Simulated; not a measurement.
# BeAsH₂ (doublet): PBE, BLYP, r2SCAN, B97M-V, PBE0, B3LYP, wB97M-V, B2PLYP over vertical spin and charge gaps, def2-QZVPP

How well do these functionals follow the top wave-function level for BeAsH₂ (doublet) over vertical spin and charge gaps?

Computed with an electronic-structure code, Gaussian basis. Level: def2-QZVPP, all electrons in the functionals, frozen cores in the correlation of double hybrids and RPA.

The runs, in order: PBE, BLYP, r2SCAN, B97M-V, PBE0, B3LYP, wB97M-V, B2PLYP, at charge 0, doublet; charge 0, quartet; charge 1, singlet; charge 1, triplet.

8 further runs of the same task are left out: 8 set aside as unsound or not needed.

## 1. The geometry

The geometry is a PBE0/def2-TZVP stationary point (not a proven minimum). No spin-orbit coupling is included. The filled d shell of As may be among the frozen orbitals whatever the setting's name suggests; the logs give the count.

4 atoms, charge 0, spin multiplicity 2.

Atoms are counted from 1 here; the program's logs count them from 0.

Bond lengths: As1–Be2 2.181 Å, As1–H3 1.528 Å, As1–H4 1.528 Å. Angles: Be2–As1–H3 87.5°, Be2–As1–H4 87.5°, H3–As1–H4 91.7°.

No dispersion term is added; B97M-V, wB97M-V hold VV10 nonlocal correlation. B3LYP takes the VWN-RPA correlation.

The geometry shown and the zero of energy belong to the point charge 0, doublet. The yardstick, RCCSD(T), and other wave-function levels (R restricted, U unrestricted, valence and pair active spaces) come from earlier runs.

## 2. PBE, charge 0, doublet

in.yaml

```yaml
crystal:
  periodic: [false, false, false]
  atoms:
    - {symbol: As, position_ang: [-0.030138, 0.000000, 0.229659]}
    - {symbol: Be, position_ang: [0.019414, -0.000001, -1.950829]}
    - {symbol: H, position_ang: [1.033296, -1.095836, 0.185931]}
    - {symbol: H, position_ang: [1.033299, 1.095833, 0.185930]}
basis:
  gaussian: {orbitals: "def2-QZVPP.json"}
magnetization: {spin_polarized: true, initial_magnetization: 1}
hamiltonian: {xc: {name: PBE}}
output: {orbitals: {seedname: orbitals}}
```

Run with:

```console
> dft run in.yaml --threads 1 --pin off --events-out ev --progress --plain --max-ram 2393MiB
```

The log of the run (excerpt; [...] marks lines left out):

```text
Functional definition: PBE
  name "PBE"
  cite "Perdew, Burke & Ernzerhof, Phys. Rev. Lett. 77, 3865 (1996) doi:10.1103/PhysRevLett.77.3865"
  parent pbe
[...]
783 factors; their error is unknown
[...]
mean field -61264.79255387 eV, -2251.4395995867 hartree, gradient 1.2e-5 eV, S^2 0.751585; 0 other end points of the search recorded, 0 dependent functions left out
reference -61264.79259535 eV, -2251.4396011113 hartree; 20, 19 occupied and 165, 166 virtual orbitals, 783 factors
Total energy: -61264.79259535 eV, -2251.4396011113 hartree
```

Run time: 4.9 s. Hardware: 1 thread of Arm Neoverse V1, shared host.

From the report: ⟨S²⟩ of the determinant 0.752 (pure doublet: 0.75).

## 3. PBE, charge 0, quartet

Changes to in.yaml since step 2:

```diff
@@ -9,3 +9,3 @@
   gaussian: {orbitals: "def2-QZVPP.json"}
-magnetization: {spin_polarized: true, initial_magnetization: 1}
+magnetization: {spin_polarized: true, initial_magnetization: 3}
 hamiltonian: {xc: {name: PBE}}
```

Launched as before.

The log of the run (excerpt; [...] marks lines left out):

```text
Functional definition: PBE
  name "PBE"
  cite "Perdew, Burke & Ernzerhof, Phys. Rev. Lett. 77, 3865 (1996) doi:10.1103/PhysRevLett.77.3865"
  parent pbe
[...]
783 factors; their error is unknown
[...]
mean field -61260.58233002 eV, -2251.2848767142 hartree, gradient 5.6e-6 eV, S^2 3.754295; 6 other end points of the search recorded, 0 dependent functions left out
reference -61260.58237363 eV, -2251.2848783167 hartree; 21, 18 occupied and 164, 167 virtual orbitals, 783 factors
Total energy: -61260.58237363 eV, -2251.2848783167 hartree
```

Run time: 22 s. Hardware: 1 thread of Arm Neoverse V1, shared host; peak memory 0.38 GiB.

From the report: ⟨S²⟩ of the determinant 3.754 (pure quartet: 3.75).

From charge 0, doublet: +4.210 eV.

## 4. PBE, charge 1, singlet

Changes to in.yaml since step 3:

```diff
@@ -9,3 +9,4 @@
   gaussian: {orbitals: "def2-QZVPP.json"}
-magnetization: {spin_polarized: true, initial_magnetization: 3}
+total_charge: 1
+magnetization: {spin_polarized: true, initial_magnetization: 0}
 hamiltonian: {xc: {name: PBE}}
```

Same command.

The log of the run (excerpt; [...] marks lines left out):

```text
Functional definition: PBE
  name "PBE"
  cite "Perdew, Burke & Ernzerhof, Phys. Rev. Lett. 77, 3865 (1996) doi:10.1103/PhysRevLett.77.3865"
  parent pbe
[...]
783 factors; their error is unknown
[...]
mean field -61257.14131768 eV, -2251.1584218431 hartree, gradient 4.2e-5 eV, S^2 0.000000; 1 other end points of the search recorded, 0 dependent functions left out
reference -61257.14135960 eV, -2251.1584233837 hartree; 19, 19 occupied and 166, 166 virtual orbitals, 783 factors
Total energy: -61257.14135960 eV, -2251.1584233837 hartree
```

Run time: 5.5 s. Hardware: 1 thread of Arm Neoverse V1, shared host.

From the report: ⟨S²⟩ of the determinant 0.000 (pure singlet: 0.00).

From charge 0, doublet: +7.651 eV.

## 5. PBE, charge 1, triplet

Changes to in.yaml since step 4:

```diff
@@ -10,3 +10,3 @@
 total_charge: 1
-magnetization: {spin_polarized: true, initial_magnetization: 0}
+magnetization: {spin_polarized: true, initial_magnetization: 2}
 hamiltonian: {xc: {name: PBE}}
```

Launched as before.

The log of the run (excerpt; [...] marks lines left out):

```text
Functional definition: PBE
  name "PBE"
  cite "Perdew, Burke & Ernzerhof, Phys. Rev. Lett. 77, 3865 (1996) doi:10.1103/PhysRevLett.77.3865"
  parent pbe
[...]
783 factors; their error is unknown
[...]
mean field -61254.97447950 eV, -2251.0787920085 hartree, gradient 1.8e-5 eV, S^2 2.004159; 3 other end points of the search recorded, 0 dependent functions left out
reference -61254.97452791 eV, -2251.0787937878 hartree; 20, 18 occupied and 165, 167 virtual orbitals, 783 factors
Total energy: -61254.97452791 eV, -2251.0787937878 hartree
```

It took 19 s on 1 thread of Arm Neoverse V1, shared host; peak memory 0.36 GiB.

From the report: ⟨S²⟩ of the determinant 2.004 (pure triplet: 2.00).

From charge 0, doublet: +9.818 eV.

## 6. BLYP, charge 0, doublet

Changes to in.yaml since step 5:

```diff
@@ -9,5 +9,3 @@
   gaussian: {orbitals: "def2-QZVPP.json"}
-total_charge: 1
-magnetization: {spin_polarized: true, initial_magnetization: 2}
-hamiltonian: {xc: {name: PBE}}
-output: {orbitals: {seedname: orbitals}}
+magnetization: {spin_polarized: true, initial_magnetization: 1}
+hamiltonian: {xc: {name: BLYP}}
```

Launched as before.

The log of the run (excerpt; [...] marks lines left out):

```text
Functional definition: BLYP
  name "BLYP"
  cite "Becke, Phys. Rev. A 38, 3098 (1988) doi:10.1103/PhysRevA.38.3098"
  cite "Lee, Yang & Parr, Phys. Rev. B 37, 785 (1988) doi:10.1103/PhysRevB.37.785"
[...]
783 factors; their error is unknown
[...]
mean field -61275.98939929 eV, -2251.8510760664 hartree, gradient 1.0e-5 eV, S^2 0.751569; 0 other end points of the search recorded, 0 dependent functions left out
reference -61275.98968859 eV, -2251.8510866979 hartree; 20, 19 occupied and 165, 166 virtual orbitals, 783 factors
Total energy: -61275.98968859 eV, -2251.8510866979 hartree
```

It took 5.5 s on 1 thread of Arm Neoverse V1, shared host.

From the report: ⟨S²⟩ of the determinant 0.752 (pure doublet: 0.75).

## 7. BLYP, charge 0, quartet

Changes to in.yaml since step 6:

```diff
@@ -9,3 +9,3 @@
   gaussian: {orbitals: "def2-QZVPP.json"}
-magnetization: {spin_polarized: true, initial_magnetization: 1}
+magnetization: {spin_polarized: true, initial_magnetization: 3}
 hamiltonian: {xc: {name: BLYP}}
```

Same command.

The log of the run (excerpt; [...] marks lines left out):

```text
Functional definition: BLYP
  name "BLYP"
  cite "Becke, Phys. Rev. A 38, 3098 (1988) doi:10.1103/PhysRevA.38.3098"
  cite "Lee, Yang & Parr, Phys. Rev. B 37, 785 (1988) doi:10.1103/PhysRevB.37.785"
[...]
783 factors; their error is unknown
[...]
mean field -61271.64008500 eV, -2251.6912417144 hartree, gradient 5.1e-6 eV, S^2 3.753001; 7 other end points of the search recorded, 0 dependent functions left out
reference -61271.64037949 eV, -2251.6912525367 hartree; 21, 18 occupied and 164, 167 virtual orbitals, 783 factors
Total energy: -61271.64037949 eV, -2251.6912525367 hartree
```

It took 25 s on 1 thread of Arm Neoverse V1, shared host; peak memory 0.38 GiB.

From the report: ⟨S²⟩ of the determinant 3.753 (pure quartet: 3.75).

From charge 0, doublet: +4.349 eV.

## 8. BLYP, charge 1, singlet

Changes to in.yaml since step 7:

```diff
@@ -9,3 +9,4 @@
   gaussian: {orbitals: "def2-QZVPP.json"}
-magnetization: {spin_polarized: true, initial_magnetization: 3}
+total_charge: 1
+magnetization: {spin_polarized: true, initial_magnetization: 0}
 hamiltonian: {xc: {name: BLYP}}
```

Same command.

The log of the run (excerpt; [...] marks lines left out):

```text
Functional definition: BLYP
  name "BLYP"
  cite "Becke, Phys. Rev. A 38, 3098 (1988) doi:10.1103/PhysRevA.38.3098"
  cite "Lee, Yang & Parr, Phys. Rev. B 37, 785 (1988) doi:10.1103/PhysRevB.37.785"
[...]
783 factors; their error is unknown
[...]
mean field -61268.48664864 eV, -2251.5753550656 hartree, gradient 5.2e-5 eV, S^2 0.000000; 1 other end points of the search recorded, 0 dependent functions left out
reference -61268.48694638 eV, -2251.5753660074 hartree; 19, 19 occupied and 166, 166 virtual orbitals, 783 factors
Total energy: -61268.48694638 eV, -2251.5753660074 hartree
```

Run time: 7 s. Hardware: 1 thread of Arm Neoverse V1, shared host.

From the report: ⟨S²⟩ of the determinant 0.000 (pure singlet: 0.00).

From charge 0, doublet: +7.503 eV.

## 9. BLYP, charge 1, triplet

Changes to in.yaml since step 8:

```diff
@@ -10,3 +10,3 @@
 total_charge: 1
-magnetization: {spin_polarized: true, initial_magnetization: 0}
+magnetization: {spin_polarized: true, initial_magnetization: 2}
 hamiltonian: {xc: {name: BLYP}}
```

Same command.

The log of the run (excerpt; [...] marks lines left out):

```text
Functional definition: BLYP
  name "BLYP"
  cite "Becke, Phys. Rev. A 38, 3098 (1988) doi:10.1103/PhysRevA.38.3098"
  cite "Lee, Yang & Parr, Phys. Rev. B 37, 785 (1988) doi:10.1103/PhysRevB.37.785"
[...]
783 factors; their error is unknown
[...]
mean field -61266.26496359 eV, -2251.4937096461 hartree, gradient 2.7e-5 eV, S^2 2.002791; 3 other end points of the search recorded, 0 dependent functions left out
reference -61266.26526550 eV, -2251.4937207411 hartree; 20, 18 occupied and 165, 167 virtual orbitals, 783 factors
Total energy: -61266.26526550 eV, -2251.4937207411 hartree
```

Run time: 19 s. Hardware: 1 thread of Arm Neoverse V1, shared host; peak memory 0.36 GiB.

From the report: ⟨S²⟩ of the determinant 2.003 (pure triplet: 2.00).

From charge 0, doublet: +9.724 eV.

## 10. r2SCAN, charge 0, doublet

Changes to in.yaml since step 9:

```diff
@@ -9,4 +9,3 @@
   gaussian: {orbitals: "def2-QZVPP.json"}
-total_charge: 1
-magnetization: {spin_polarized: true, initial_magnetization: 2}
-hamiltonian: {xc: {name: BLYP}}
+magnetization: {spin_polarized: true, initial_magnetization: 1}
+hamiltonian: {xc: {name: r2SCAN}}
```

Launched as before.

The log of the run (excerpt; [...] marks lines left out):

```text
Functional definition: r2SCAN
  name "r2SCAN"
  cite "Furness, Kaplan, Ning, Perdew & Sun, J. Phys. Chem. Lett. 11, 8208 (2020) doi:10.1021/acs.jpclett.0c02405"
  cite "Furness, Kaplan, Ning, Perdew & Sun, J. Phys. Chem. Lett. 11, 9248 (2020) doi:10.1021/acs.jpclett.0c03077"
  parent r2scan
[...]
783 factors; their error is unknown
[...]
mean field -61274.34995539 eV, -2251.7908276145 hartree, gradient 4.9e-5 eV, S^2 0.753574; 0 other end points of the search recorded, 0 dependent functions left out
reference -61274.34997487 eV, -2251.7908283303 hartree; 20, 19 occupied and 165, 166 virtual orbitals, 783 factors
Total energy: -61274.34997487 eV, -2251.7908283303 hartree
```

It took 13 s on 1 thread of Arm Neoverse V1, shared host; peak memory 0.35 GiB.

From the report: ⟨S²⟩ of the determinant 0.754 (pure doublet: 0.75).

## 11. r2SCAN, charge 0, quartet

Changes to in.yaml since step 10:

```diff
@@ -9,3 +9,3 @@
   gaussian: {orbitals: "def2-QZVPP.json"}
-magnetization: {spin_polarized: true, initial_magnetization: 1}
+magnetization: {spin_polarized: true, initial_magnetization: 3}
 hamiltonian: {xc: {name: r2SCAN}}
```

Same command.

The log of the run (excerpt; [...] marks lines left out):

```text
Functional definition: r2SCAN
  name "r2SCAN"
  cite "Furness, Kaplan, Ning, Perdew & Sun, J. Phys. Chem. Lett. 11, 8208 (2020) doi:10.1021/acs.jpclett.0c02405"
  cite "Furness, Kaplan, Ning, Perdew & Sun, J. Phys. Chem. Lett. 11, 9248 (2020) doi:10.1021/acs.jpclett.0c03077"
  parent r2scan
[...]
783 factors; their error is unknown
[...]
mean field -61270.22456065 eV, -2251.6392221541 hartree, gradient 2.6e-6 eV, S^2 3.759660; 5 other end points of the search recorded, 0 dependent functions left out
reference -61270.22458005 eV, -2251.6392228672 hartree; 21, 18 occupied and 164, 167 virtual orbitals, 783 factors
Total energy: -61270.22458005 eV, -2251.6392228672 hartree
```

Run time: 49 s. Hardware: 1 thread of Arm Neoverse V1, shared host; peak memory 0.42 GiB.

From the report: ⟨S²⟩ of the determinant 3.760 (pure quartet: 3.75).

From charge 0, doublet: +4.125 eV.

## 12. r2SCAN, charge 1, singlet

Changes to in.yaml since step 11:

```diff
@@ -9,3 +9,4 @@
   gaussian: {orbitals: "def2-QZVPP.json"}
-magnetization: {spin_polarized: true, initial_magnetization: 3}
+total_charge: 1
+magnetization: {spin_polarized: true, initial_magnetization: 0}
 hamiltonian: {xc: {name: r2SCAN}}
```

The command is unchanged.

The log of the run (excerpt; [...] marks lines left out):

```text
Functional definition: r2SCAN
  name "r2SCAN"
  cite "Furness, Kaplan, Ning, Perdew & Sun, J. Phys. Chem. Lett. 11, 8208 (2020) doi:10.1021/acs.jpclett.0c02405"
  cite "Furness, Kaplan, Ning, Perdew & Sun, J. Phys. Chem. Lett. 11, 9248 (2020) doi:10.1021/acs.jpclett.0c03077"
  parent r2scan
[...]
783 factors; their error is unknown
[...]
mean field -61266.56930463 eV, -2251.5048939731 hartree, gradient 1.4e-5 eV, S^2 0.000000; 1 other end points of the search recorded, 0 dependent functions left out
reference -61266.56932036 eV, -2251.5048945509 hartree; 19, 19 occupied and 166, 166 virtual orbitals, 783 factors
Total energy: -61266.56932036 eV, -2251.5048945509 hartree
```

Run time: 25 s. Hardware: 1 thread of Arm Neoverse V1, shared host; peak memory 0.39 GiB.

From the report: ⟨S²⟩ of the determinant 0.000 (pure singlet: 0.00).

From charge 0, doublet: +7.781 eV.

## 13. r2SCAN, charge 1, triplet

Changes to in.yaml since step 12:

```diff
@@ -10,3 +10,3 @@
 total_charge: 1
-magnetization: {spin_polarized: true, initial_magnetization: 0}
+magnetization: {spin_polarized: true, initial_magnetization: 2}
 hamiltonian: {xc: {name: r2SCAN}}
```

Launched as before.

The log of the run (excerpt; [...] marks lines left out):

```text
Functional definition: r2SCAN
  name "r2SCAN"
  cite "Furness, Kaplan, Ning, Perdew & Sun, J. Phys. Chem. Lett. 11, 8208 (2020) doi:10.1021/acs.jpclett.0c02405"
  cite "Furness, Kaplan, Ning, Perdew & Sun, J. Phys. Chem. Lett. 11, 9248 (2020) doi:10.1021/acs.jpclett.0c03077"
  parent r2scan
[...]
783 factors; their error is unknown
[...]
mean field -61264.57025180 eV, -2251.4314301363 hartree, gradient 3.0e-5 eV, S^2 2.008446; 4 other end points of the search recorded, 0 dependent functions left out
reference -61264.57027137 eV, -2251.4314308555 hartree; 20, 18 occupied and 165, 167 virtual orbitals, 783 factors
Total energy: -61264.57027137 eV, -2251.4314308555 hartree
```

Run time: 39 s. Hardware: 1 thread of Arm Neoverse V1, shared host; peak memory 0.41 GiB.

From the report: ⟨S²⟩ of the determinant 2.008 (pure triplet: 2.00).

From charge 0, doublet: +9.780 eV.

(Part 1 of 3 ends here.)
